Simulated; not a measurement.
# NiP3: one candidate structure, part 2 of 3

Where does NiP3 go from the start given, structure listed in a database for this formula (Im-3, No. 204)?

DFT PBE, scalar-relativistic, plane waves, PAW. Earlier steps stand in the parts before.

**3. Relaxing cell and atoms**

Contents of input.yaml:

```yaml
crystal:
  lattice:
    - [-3.8942848763, 3.8942848763, 3.8942848763]
    - [3.8942848763, -3.8942848763, 3.8942848763]
    - [3.8942848763, 3.8942848763, -3.8942848763]
  atoms:
    - { symbol: Ni, position: [0.5, 0.0, 0.0] }
    - { symbol: Ni, position: [0.5, 0.5, 0.5] }
    - { symbol: Ni, position: [0.0, 0.5, 0.0] }
    - { symbol: Ni, position: [0.0, 0.0, 0.5] }
    - { symbol: P, position: [0.14219963, 0.78597245, 0.64377281] }
    - { symbol: P, position: [0.14219963, 0.49842682, 0.35622719] }
    - { symbol: P, position: [0.85780037, 0.50157318, 0.64377281] }
    - { symbol: P, position: [0.35622719, 0.14219963, 0.49842682] }
    - { symbol: P, position: [0.85780037, 0.21402755, 0.35622719] }
    - { symbol: P, position: [0.64377281, 0.14219963, 0.78597245] }
    - { symbol: P, position: [0.50157318, 0.64377281, 0.85780037] }
    - { symbol: P, position: [0.64377281, 0.85780036, 0.50157318] }
    - { symbol: P, position: [0.49842682, 0.35622719, 0.14219963] }
    - { symbol: P, position: [0.35622719, 0.85780036, 0.21402755] }
    - { symbol: P, position: [0.21402755, 0.35622719, 0.85780037] }
    - { symbol: P, position: [0.78597245, 0.64377281, 0.14219963] }
basis:
  ecutwfc: 420
kpoints:
  mp_grid: { grid: [8, 8, 8] }
hamiltonian:
  xc: pbe
scf:
  occupations: { method: gaussian, width: 0.1 }
output:
  forces: true
  stress: true
  eigenvalues: true
relax:
  adjacent_minimum: "off"
  f_tol: 0.01
  max_steps: 80
  cell: { stress_tol: 0.05 }
```

Run with:

```sh
> dft run input.yaml --threads 1 --pin off --max-ram 2560MiB --backend cpu --events-out ev --progress --plain --runs-dir out
```

The program printed:

```text
Warning: RAYON_NUM_THREADS=1 ignored (pool sized by the plan → 1); use --threads N
Engine: dft, aarch64-unknown-linux-gnu
Pseudopotentials: kind: paw
Pseudopotential: Ni, paw, valence charge 18, recommended cutoff 420 eV (normal), Ni.paw
Pseudopotential: P, paw, valence charge 5, recommended cutoff 420 eV (normal), P.paw
Functional definition: PBE
  parameter kappa = 0.804
  parameter beta = 0.06672455060314922
  exchange = pbe_x(kappa = kappa, mu = beta*pi^2/3)
  correlation = pbe_c(beta = beta)
Crystal: 16 atoms, lattice volume = 236.234 Å³
Basis set: ecut = 420 eV, 4585 PW (Γ), exchange–correlation on 96×96×96 points (8 copies of the dense FFT grid, shifted against one another)
Bands: 82, of which v1, the nominal top of the filled ones, is band 66 counted from 1 (65 counted from 0)
Symmetry: 24 space group operations
Space group: Im-3 (ITA 204), of the structure as read, at distance tolerance 6.2e-5 Å
k-points: 35 of 512
Non-local potential: Ni, projectors of the file, l = 0: 3, l = 1: 2, l = 2: 3, l = 3: 1
Non-local potential: P, projectors of the file, l = 0: 2, l = 1: 2, l = 2: 2
PAW form: soft (Blöchl's): semilocal exchange-correlation on the pseudo side does not see the compensation charge
PAW one-centre angular grid: Ni, 590 points (default); XC on 64 Gauss nodes
PAW one-centre angular grid: P, 110 points (default); XC on 64 Gauss nodes
Initial density: superposition of atomic densities (neutral atoms: chi_scale 0, normalization atom), corrected by the library's trained network
Initial wavefunctions: pseudopotential atomic-orbital guess
Functional: x = pbe(κ = 0.804, μ = 0.2195149727645171), c = pbe(β = 0.06672455060314922)
SCF iter   1: F=—  HF=-32432.332068 eV  |F-HF|=—  |Δ(HF+E_count)|=         —  Δρ=2.84e-3  dr2=1.02e-2  ethr=1.77e-3  ⟨swp⟩=8.9  Hψ=13869  notcnv=0  defer=14
preconditioner: auto → LDOS  [metal: Δε(μ)=0.015 eV  Ē_g=7.957 eV  σ=0.100 eV  W_gap=0.09  n_scr=54 (ndim 8)  ℏωp=24.2 eV  f_vac=0.032  D(μ)=8.06/eV (n_scr^D=54)  β→1.0]
SCF iter   2: F=—  HF=-32432.333990 eV  |F-HF|=—  |Δ(HF+E_count)|=   1.92e-3  Δρ=4.27e-3  dr2=2.93e-2  ethr=7.69e-6  ⟨swp⟩=2.0  Hψ=5649  notcnv=0  defer=20
SCF iter   3: F=—  HF=-32432.330935 eV  |F-HF|=—  |Δ(HF+E_count)|=   3.05e-3  Δρ=6.65e-4  dr2=1.65e-3  ethr=7.69e-6  ⟨swp⟩=2.1  Hψ=4109  notcnv=0  defer=20
SCF iter   4: F=—  HF=-32432.331341 eV  |F-HF|=—  |Δ(HF+E_count)|=   4.06e-4  Δρ=1.61e-3  dr2=3.85e-3  ethr=1.25e-6  ⟨swp⟩=2.0  Hψ=4800  notcnv=0  defer=20  recentre
SCF iter   5: F=—  HF=-32432.330805 eV  |F-HF|=—  |Δ(HF+E_count)|=   5.36e-4  Δρ=1.98e-4  dr2=8.83e-5  ethr=1.25e-6  ⟨swp⟩=2.0  Hψ=4052  notcnv=0  defer=20
SCF iter   6: F=—  HF=-32432.330653 eV  |F-HF|=—  |Δ(HF+E_count)|=   1.53e-4  Δρ=4.07e-5  dr2=1.35e-6  ethr=6.69e-8  ⟨swp⟩=2.0  Hψ=4129  notcnv=0  defer=20
SCF iter   7: F=-32432.330654 eV  HF=-32432.330654 eV  |F-HF|=5.56e-8  |Δ(HF+E_count)|=   1.35e-6  Δρ=7.25e-6  dr2=7.33e-8  ethr=7.58e-11  ⟨swp⟩=10.1  Hψ=16634  notcnv=0
SCF 1 converged in 7 iterations: F = -32432.330654 eV  dr2 = 7.33e-8
relax step   1: F+E_penalty+E_count = -32432.33065407 eV  Δ(F+E_penalty+E_count) = +0.000e0 eV  max|allowed force component| = 1.975e-1 eV/Å  Δτ_max = 0.0000 Å  P = +2.561 GPa  Ω = 236.234 Å³  (7 SCF iters, dr2 threshold 1.00e-7 eV, accepted)
Crystal: 16 atoms, lattice volume = 238.794 Å³
Basis set: ecut = 420 eV, 4729 PW (Γ), exchange–correlation on 96×96×96 points (8 copies of the dense FFT grid, shifted against one another)
Initial density: handed on by an earlier stage of this run
Initial wavefunctions: those handed on with the density
iter 1 solved again at ethr=1.72e-6 eV; its pass at ethr=3.10e-3 eV (dr2=2.27e-3 eV) is discarded
SCF iter   1: F=—  HF=-32432.366970 eV  |F-HF|=—  |Δ(HF+E_count)|=         —  Δρ=9.96e-4  dr2=2.17e-3  ethr=1.72e-6  ⟨swp⟩=3.0  Hψ=13338  notcnv=0
preconditioner: auto → LDOS  [metal: Δε(μ)=0.011 eV  Ē_g=7.892 eV  σ=0.100 eV  W_gap=0.06  n_scr=54 (ndim 8)  ℏωp=24.0 eV  f_vac=0.034  D(μ)=8.07/eV (n_scr^D=54)  β→1.0]
SCF iter   2: F=—  HF=-32432.366442 eV  |F-HF|=—  |Δ(HF+E_count)|=   5.28e-4  Δρ=2.81e-4  dr2=2.58e-4  ethr=1.64e-6  ⟨swp⟩=2.0  Hψ=4683  notcnv=0
SCF iter   3: F=—  HF=-32432.366248 eV  |F-HF|=—  |Δ(HF+E_count)|=   1.94e-4  Δρ=2.02e-4  dr2=1.22e-4  ethr=1.95e-7  ⟨swp⟩=2.0  Hψ=4710  notcnv=0
SCF iter   4: F=—  HF=-32432.366233 eV  |F-HF|=—  |Δ(HF+E_count)|=   1.49e-5  Δρ=9.67e-5  dr2=2.09e-5  ethr=9.22e-8  ⟨swp⟩=2.3  Hψ=3680  notcnv=0
SCF iter   5: F=—  HF=-32432.366232 eV  |F-HF|=—  |Δ(HF+E_count)|=   8.66e-7  Δρ=2.73e-5  dr2=3.08e-6  ethr=1.58e-8  ⟨swp⟩=2.5  Hψ=4370  notcnv=0
SCF iter   6: F=-32432.366231 eV  HF=-32432.366231 eV  |F-HF|=1.47e-7  |Δ(HF+E_count)|=   7.07e-7  Δρ=1.13e-5  dr2=1.89e-7  ethr=1.21e-9  ⟨swp⟩=8.2  Hψ=12468  notcnv=0
SCF 2 converged in 6 iterations: F = -32432.366231 eV  dr2 = 1.89e-7
relax step   2: F+E_penalty+E_count = -32432.36623124 eV  Δ(F+E_penalty+E_count) = -3.558e-2 eV  max|allowed force component| = 1.003e-1 eV/Å  Δτ_max = 0.0038 Å  P = +1.048 GPa  Ω = 238.794 Å³  energy of the carried Pulay correction = -5.588e-4 eV  (6 SCF iters, dr2 threshold 1.60e-6 eV, accepted)
Crystal: 16 atoms, lattice volume = 240.577 Å³
iter 1 solved again at ethr=9.94e-7 eV; its pass at ethr=3.10e-3 eV (dr2=1.31e-3 eV) is discarded
SCF iter   1: F=—  HF=-32432.375072 eV  |F-HF|=—  |Δ(HF+E_count)|=         —  Δρ=7.49e-4  dr2=1.25e-3  ethr=9.94e-7  ⟨swp⟩=3.0  Hψ=13252  notcnv=0
preconditioner: auto → LDOS  [metal: Δε(μ)=0.017 eV  Ē_g=7.845 eV  σ=0.100 eV  W_gap=0.09  n_scr=54 (ndim 8)  ℏωp=23.9 eV  f_vac=0.034  D(μ)=8.07/eV (n_scr^D=54)  β→1.0]
SCF iter   2: F=—  HF=-32432.374758 eV  |F-HF|=—  |Δ(HF+E_count)|=   3.14e-4  Δρ=2.33e-4  dr2=1.87e-4  ethr=9.49e-7  ⟨swp⟩=2.0  Hψ=4632  notcnv=0
SCF iter   3: F=—  HF=-32432.374726 eV  |F-HF|=—  |Δ(HF+E_count)|=   3.15e-5  Δρ=9.58e-5  dr2=5.07e-5  ethr=1.42e-7  ⟨swp⟩=2.0  Hψ=4674  notcnv=0
SCF iter   4: F=—  HF=-32432.374717 eV  |F-HF|=—  |Δ(HF+E_count)|=   8.74e-6  Δρ=8.24e-5  dr2=1.24e-5  ethr=3.84e-8  ⟨swp⟩=2.0  Hψ=4448  notcnv=0
SCF iter   5: F=-32432.374716 eV  HF=-32432.374716 eV  |F-HF|=6.45e-8  |Δ(HF+E_count)|=   9.92e-7  Δρ=1.69e-5  dr2=3.70e-7  ethr=1.21e-9  ⟨swp⟩=6.8  Hψ=13672  notcnv=0
SCF 3 converged in 5 iterations: F = -32432.374716 eV  dr2 = 3.70e-7
relax step   3: F+E_penalty+E_count = -32432.37471631 eV  Δ(F+E_penalty+E_count) = -8.485e-3 eV  max|allowed force component| = 1.310e-2 eV/Å  Δτ_max = 0.0041 Å  P = +0.026 GPa  Ω = 240.577 Å³  energy of the carried Pulay correction = -9.446e-4 eV  (5 SCF iters, dr2 threshold 1.60e-6 eV, accepted)
Crystal: 16 atoms, lattice volume = 240.618 Å³
iter 1 solved again at ethr=6.93e-9 eV; its pass at ethr=3.10e-3 eV (dr2=9.15e-6 eV) is discarded
SCF iter   1: F=—  HF=-32432.374796 eV  |F-HF|=—  |Δ(HF+E_count)|=         —  Δρ=6.69e-5  dr2=1.15e-5  ethr=6.93e-9  ⟨swp⟩=3.0  Hψ=12269  notcnv=0
preconditioner: auto → LDOS  [metal: Δε(μ)=0.017 eV  Ē_g=7.845 eV  σ=0.100 eV  W_gap=0.10  n_scr=54 (ndim 8)  ℏωp=23.9 eV  f_vac=0.034  D(μ)=8.05/eV (n_scr^D=54)  β→1.0]
SCF iter   2: F=—  HF=-32432.374774 eV  |F-HF|=—  |Δ(HF+E_count)|=   2.17e-5  Δρ=7.44e-5  dr2=1.00e-5  ethr=6.93e-9  ⟨swp⟩=2.1  Hψ=5080  notcnv=0
SCF iter   3: F=—  HF=-32432.374772 eV  |F-HF|=—  |Δ(HF+E_count)|=   2.24e-6  Δρ=2.13e-5  dr2=6.32e-7  ethr=6.93e-9  ⟨swp⟩=2.0  Hψ=4359  notcnv=0
SCF iter   4: F=—  HF=-32432.374772 eV  |F-HF|=—  |Δ(HF+E_count)|=   5.78e-8  Δρ=5.00e-6  dr2=5.68e-8  ethr=4.79e-10  ⟨swp⟩=2.0  Hψ=4205  notcnv=0
SCF iter   5: F=—  HF=-32432.374772 eV  |F-HF|=—  |Δ(HF+E_count)|=   1.74e-9  Δρ=2.61e-6  dr2=1.17e-8  ethr=8.13e-12  ⟨swp⟩=6.5  Hψ=11894  notcnv=0
SCF iter   6: F=-32432.374772 eV  HF=-32432.374772 eV  |F-HF|=1.06e-9  |Δ(HF+E_count)|=  6.84e-10  Δρ=7.72e-7  dr2=1.19e-9  ethr=8.13e-12  ⟨swp⟩=4.0  Hψ=7749  notcnv=0
SCF 4 converged in 6 iterations: F = -32432.374772 eV  dr2 = 1.19e-9
relax step   4: F+E_penalty+E_count = -32432.37477217 eV  Δ(F+E_penalty+E_count) = -5.586e-5 eV  max|allowed force component| = 2.307e-3 eV/Å  Δτ_max = 0.0006 Å  P = -0.008 GPa  Ω = 240.618 Å³  energy of the carried Pulay correction = -9.534e-4 eV  (6 SCF iters, dr2 threshold 1.07e-8 eV, accepted)
Initial wavefunctions: pseudopotential atomic-orbital guess (no wavefunctions were taken with the density)
iter 1 solved again at ethr=6.77e-6 eV; its pass at ethr=3.10e-3 eV (dr2=8.94e-3 eV) is discarded
SCF iter   1: F=—  HF=-32432.372596 eV  |F-HF|=—  |Δ(HF+E_count)|=         —  Δρ=3.56e-4  dr2=6.44e-6  ethr=6.77e-6  ⟨swp⟩=3.0  Hψ=19691  notcnv=0
eigensolver tolerance schedule: the retry pair's looser diagonalisation over-reported the residual by 1387.45 of it (diagonalisation noise at an unbounded share of the residual, at the tolerance the schedule requests for it); recorded, not acted on — ethr = c·dr2/N_el stays at c = 1.0e-1
SCF iter   2: F=—  HF=-32432.375785 eV  |F-HF|=—  |Δ(HF+E_count)|=   3.19e-3  Δρ=2.88e-5  dr2=1.44e-6  ethr=4.88e-9  ⟨swp⟩=3.0  Hψ=6767  notcnv=0
SCF iter   3: F=—  HF=-32432.375785 eV  |F-HF|=—  |Δ(HF+E_count)|=   1.11e-7  Δρ=2.13e-5  dr2=6.10e-7  ethr=1.09e-9  ⟨swp⟩=2.4  Hψ=4880  notcnv=0
SCF iter   4: F=—  HF=-32432.375785 eV  |F-HF|=—  |Δ(HF+E_count)|=   6.12e-8  Δρ=4.47e-6  dr2=3.98e-8  ethr=4.62e-10  ⟨swp⟩=2.5  Hψ=4619  notcnv=0
SCF iter   5: F=—  HF=-32432.375785 eV  |F-HF|=—  |Δ(HF+E_count)|=   4.72e-9  Δρ=1.53e-6  dr2=3.97e-9  ethr=3.02e-11  ⟨swp⟩=2.0  Hψ=4247  notcnv=0
SCF iter   6: F=-32432.375785 eV  HF=-32432.375785 eV  |F-HF|=4.00e-11  |Δ(HF+E_count)|=  5.64e-10  Δρ=1.57e-7  dr2=4.81e-11  ethr=1.00e-12  ⟨swp⟩=6.4  Hψ=14802  notcnv=0
SCF 5 converged in 6 iterations: F = -32432.375785 eV  dr2 = 4.81e-11
relax step   5: F+E_penalty+E_count = -32432.37578542 eV  Δ(F+E_penalty+E_count) = -1.013e-3 eV  max|allowed force component| = 2.308e-3 eV/Å  Δτ_max = 0.0000 Å  P = -0.002 GPa  Ω = 240.618 Å³  stress off target by 2.15e-3 GPa  SCF on the basis re-selected at this cell (its energy is not comparable with the rows above)  (6 SCF iters)
basis re-selected at this cell: Δ(F+E_penalty+E_count) = -1.013e-3 eV, ΔP = +0.005 GPa vs the last step (what re-selecting the basis moved, of the pressure what is left beyond the Pulay correction that the steps carried, after the strain that the cell walked since its last selection, with what the two solves' SCF thresholds leave and, on support functions, any second-order correction that the steps lacked; it is no measure of the basis error at this ecutwfc). This SCF's stress stands 2.15e-3 GPa from its target on what of the cell is left free (relax.cell.stress_tol is 5.00e-2 GPa) and its largest allowed force component is 2.31e-3 eV/Å (relax.f_tol is 1.00e-2 eV/Å): within both
SCF converged after 6 iterations
Free energy (F): -32432.375785 eV
Harris-Foulkes:  -32432.375785 eV  (|F-HF|=4.00e-11)
Internal energy: -32432.335529 eV  (E = F + TS)
E sigma→0 (E₀):  -32432.355657 eV
Entropy (-TS):   -0.040256 eV (-2.516 meV/atom)
Fermi energy:    11.080472 eV
--- Per-component energies (eV) ---
  E_band       = -1475.076139
  E_kinetic    = 1988.349899
  E_local      = -21500.079169  (includes V_loc(G=0)·N_el)
  E_nonlocal   = 2924.413102
  E_hartree    = 9231.015371
  E_xc         = -1087.730478
  E_vxc        = -1181.602317  (∫ρ·V_xc dr)
  E_paw        = -13337.510772  (= ΣΔE_a)
  E_vpaw       = -2168.191028  (= ΣTr[D̂ρ^β])
  E_aug_tail   = 0.001962  (compensation charges beyond the density's cutoff)
  E_ewald      = -10650.795444
  E_smearing   = -0.040256  (= −TS)
  E_closure    = -0.000000  (closes the sum)
  Σ components = -32432.375785   (vs F -32432.375785, Δ=0.00e0)
--- Forces (eV/Å), atoms counted from 1 ---
  atom   1  Ni    -0.00000000    -0.00000000     0.00000000
  atom   2  Ni     0.00000000    -0.00000000     0.00000000
  atom   3  Ni     0.00000000     0.00000000     0.00000000
  atom   4  Ni    -0.00000000    -0.00000000    -0.00000000
  atom   5  P      0.00085067     0.00000000     0.00230795
  atom   6  P     -0.00085067    -0.00000000     0.00230795
  atom   7  P      0.00085067     0.00000000    -0.00230795
  atom   8  P      0.00230795    -0.00085067     0.00000000
  atom   9  P     -0.00085067    -0.00000000    -0.00230795
  atom  10  P      0.00230795     0.00085067    -0.00000000
  atom  11  P     -0.00000000    -0.00230795     0.00085067
  atom  12  P     -0.00230795     0.00085067    -0.00000000
  atom  13  P      0.00000000     0.00230795    -0.00085067
  atom  14  P     -0.00230795    -0.00085067    -0.00000000
  atom  15  P     -0.00000000    -0.00230795    -0.00085067
  atom  16  P      0.00000000     0.00230795     0.00085067
  max |Σ_I F_I| component: 1.98e-17 eV/Å
--- Stress (GPa, compression-positive) ---
       -0.002151      -0.000000      -0.000000
       -0.000000      -0.002151       0.000000
        0.000000       0.000000      -0.002151
  P = ⅓ Tr σ = -0.0022 GPa (-0.022 kbar)
--- Band table (eV; the first three rows and the last of 35) ---
  k-point 0: bands = ["-93.2091", "-93.2091", "-93.2091", "-93.2091", "-53.6473", "-53.6473", "-53.6473", "-53.6471", "-53.6471", "-53.6471", "-53.6470", "-53.6470", "-53.4996", "-53.4996", "-53.4996", "-53.4994", "-4.6182", "-2.5164", "-2.5164", "-0.5816", "-0.5816", "-0.5816", "-0.0515", "-0.0515", "-0.0515", "1.4761", "1.4761", "1.4761", "4.0881", "4.5656", "4.5656", "5.3011", "5.9339", "5.9339", "5.9339", "6.0137", "6.0137", "6.0137", "6.6573", "6.6573", "6.6945", "6.6945", "6.6945", "7.8657", "7.8657", "7.8657", "7.9590", "7.9590", "7.9590", "8.1925", "8.1925", "8.1925", "8.3722", "8.3722", "8.3722", "8.5047", "8.5047", "8.5047", "8.7435", "8.7435", "8.9961", "9.5570", "9.5570", "10.4282", "10.4282", "10.9664", "10.9664", "10.9664", "11.5977", "12.5648", "12.5648", "12.5648", "12.7487", "12.7487", "12.7487", "14.5282", "14.5282", "14.5282", "15.2117", "15.3922", "15.3922", "15.3922"]
  k-point 1: bands = ["-93.2091", "-93.2091", "-93.2091", "-93.2091", "-53.6473", "-53.6473", "-53.6473", "-53.6471", "-53.6471", "-53.6471", "-53.6470", "-53.6470", "-53.4996", "-53.4996", "-53.4996", "-53.4994", "-4.5623", "-2.6245", "-2.5532", "-0.6371", "-0.5952", "-0.5248", "-0.1575", "-0.1512", "0.0098", "1.6043", "1.6728", "1.7218", "4.1489", "4.4013", "4.5252", "5.0135", "5.7159", "5.7206", "5.8588", "6.1124", "6.1877", "6.3155", "6.6300", "6.6755", "6.7799", "6.8109", "6.8465", "7.5817", "7.6127", "7.8029", "7.8819", "7.9960", "8.0870", "8.1473", "8.1878", "8.2490", "8.3368", "8.3526", "8.4088", "8.5014", "8.5803", "8.6401", "8.7229", "8.8002", "8.9893", "9.2457", "9.3452", "10.4241", "10.5077", "10.8083", "11.1496", "11.3496", "11.5622", "12.2837", "12.4960", "12.6456", "12.8711", "12.9104", "13.0682", "14.2213", "14.3552", "14.4861", "15.1353", "15.2740", "15.4355", "15.4379"]
  k-point 2: bands = ["-93.2091", "-93.2091", "-93.2091", "-93.2091", "-53.6473", "-53.6473", "-53.6473", "-53.6472", "-53.6472", "-53.6471", "-53.6471", "-53.6470", "-53.4996", "-53.4996", "-53.4995", "-53.4994", "-4.3992", "-2.9114", "-2.6339", "-0.7541", "-0.7022", "-0.3964", "-0.3366", "-0.2261", "0.1808", "1.9166", "2.1267", "2.1758", "3.9769", "4.1009", "4.6300", "4.9853", "5.4268", "5.4575", "5.6133", "6.0866", "6.2115", "6.2955", "6.6032", "6.6102", "6.9590", "7.0462", "7.2283", "7.4131", "7.5856", "7.5932", "7.7560", "7.9598", "7.9864", "8.1851", "8.2186", "8.2498", "8.3207", "8.3453", "8.4661", "8.5347", "8.5827", "8.5870", "8.6875", "8.9275", "8.9608", "9.0129", "9.1280", "10.2845", "10.4430", "10.6817", "11.4121", "11.6241", "12.0055", "12.1321", "12.5602", "12.7059", "12.7532", "13.2708", "13.4769", "13.7096", "13.9076", "14.4815", "14.6992", "15.0672", "15.1696", "15.2795"]
  k-point 34: bands = ["-93.2091", "-93.2091", "-93.2091", "-93.2091", "-53.6473", "-53.6473", "-53.6472", "-53.6472", "-53.6472", "-53.6470", "-53.6470", "-53.6470", "-53.4997", "-53.4995", "-53.4995", "-53.4995", "-3.5789", "-3.5789", "-2.3480", "-1.6375", "-1.6375", "-1.6375", "0.5204", "0.5204", "0.5204", "2.6516", "2.6516", "2.6516", "4.4794", "5.2500", "5.2500", "5.2500", "5.5815", "5.7248", "5.7248", "5.9145", "5.9145", "5.9145", "6.8033", "6.8676", "6.8676", "7.0781", "7.0781", "7.3389", "7.3389", "7.3389", "7.3689", "7.3689", "7.3689", "7.9080", "7.9080", "7.9080", "8.1052", "8.1052", "8.1052", "8.3482", "8.3482", "8.4211", "8.4211", "8.4211", "8.4883", "8.9993", "8.9993", "8.9993", "10.4076", "10.4076", "10.4076", "11.1812", "11.1812", "11.1812", "13.0793", "13.0793", "13.0793", "14.8912", "14.8912", "14.8912", "15.2422", "15.5916", "15.5916", "15.7406", "15.7406", "15.7406"]
--- Relaxed structure (4 steps of the walk, 4 accepted, 1 SCFs on fresh bases) ---
  F+E_penalty+E_count = -32432.37578542 eV   max|allowed force component| = 2.308e-3 eV/Å   (the final SCF, on the basis selected at the relaxed cell)
  cell:  # Å, volume = 240.6175 Å³
    - [-3.918222552653702, 3.918222552653702, 3.918222552653702]
    - [3.918222552653702, -3.918222552653702, 3.918222552653702]
    - [3.918222552653702, 3.918222552653702, -3.918222552653702]
  atoms:
    - { symbol: Ni, position: [0.5, 0.0, 0.0] }
    - { symbol: Ni, position: [0.5, 0.5, 0.5] }
    - { symbol: Ni, position: [0.0, 0.5, 0.0] }
    - { symbol: Ni, position: [0.0, 0.0, 0.5] }
    - { symbol: P, position: [0.1432742222889256, 0.7872926772978416, 0.644018455008916] }
    - { symbol: P, position: [0.14327422228892564, 0.4992557672800097, 0.35598154499108414] }
    - { symbol: P, position: [0.8567257777110744, 0.5007442327199904, 0.6440184550089159] }
    - { symbol: P, position: [0.3559815449910841, 0.14327422228892564, 0.49925576728000964] }
    - { symbol: P, position: [0.8567257777110743, 0.2127073227021585, 0.35598154499108414] }
    - { symbol: P, position: [0.644018455008916, 0.1432742222889256, 0.7872926772978417] }
    - { symbol: P, position: [0.5007442327199904, 0.644018455008916, 0.8567257777110743] }
    - { symbol: P, position: [0.6440184550089159, 0.8567257777110742, 0.5007442327199902] }
    - { symbol: P, position: [0.49925576728000964, 0.3559815449910841, 0.1432742222889256] }
    - { symbol: P, position: [0.35598154499108403, 0.8567257777110742, 0.21270732270215845] }
    - { symbol: P, position: [0.21270732270215845, 0.35598154499108414, 0.8567257777110742] }
    - { symbol: P, position: [0.7872926772978417, 0.644018455008916, 0.1432742222889256] }
```

Run time: 5 min. Hardware: 1 thread of Arm Neoverse V2, shared host; peak memory 0.81 GiB.

Step by step:

| step | E - E(step 1) (eV/cell) | largest force component (eV/Å) | pressure (GPa) | volume (Å³) |
| --- | --- | --- | --- | --- |
| 1 | 0.0000 | 0.1975 | 2.56 | 236.23 |
| 2 | -0.0356 | 0.1003 | 1.05 | 238.79 |
| 3 | -0.0441 | 0.0131 | 0.03 | 240.58 |
| 4 | -0.0441 | 0.0023 | -0.01 | 240.62 |
| 5 | -0.0451 | 0.0023 | 0.00 | 240.62 |

Step 1 is the start. Step 5 repeats the geometry before it on a plane-wave basis chosen anew for that cell, so its energy need not be comparable with the rows above.

Lengths and angles in the start's conventional setting:

|  | before | after | change |
| --- | --- | --- | --- |
| a (Å) | 7.789 | 7.836 | +0.6 % |
| b (Å) | 7.789 | 7.836 | +0.6 % |
| c (Å) | 7.789 | 7.836 | +0.6 % |
| volume (Å³/atom) | 14.76 | 15.04 | +1.9 % |
| shortest distance (Å) | 2.215 | 2.246 | +1.4 % |
| space group (0.01 Å) | Im-3 | Im-3 | same |

The run keeps the 24 symmetry operations of the start, so it could not have lowered the symmetry.

(Continued in part 3 of 3.)
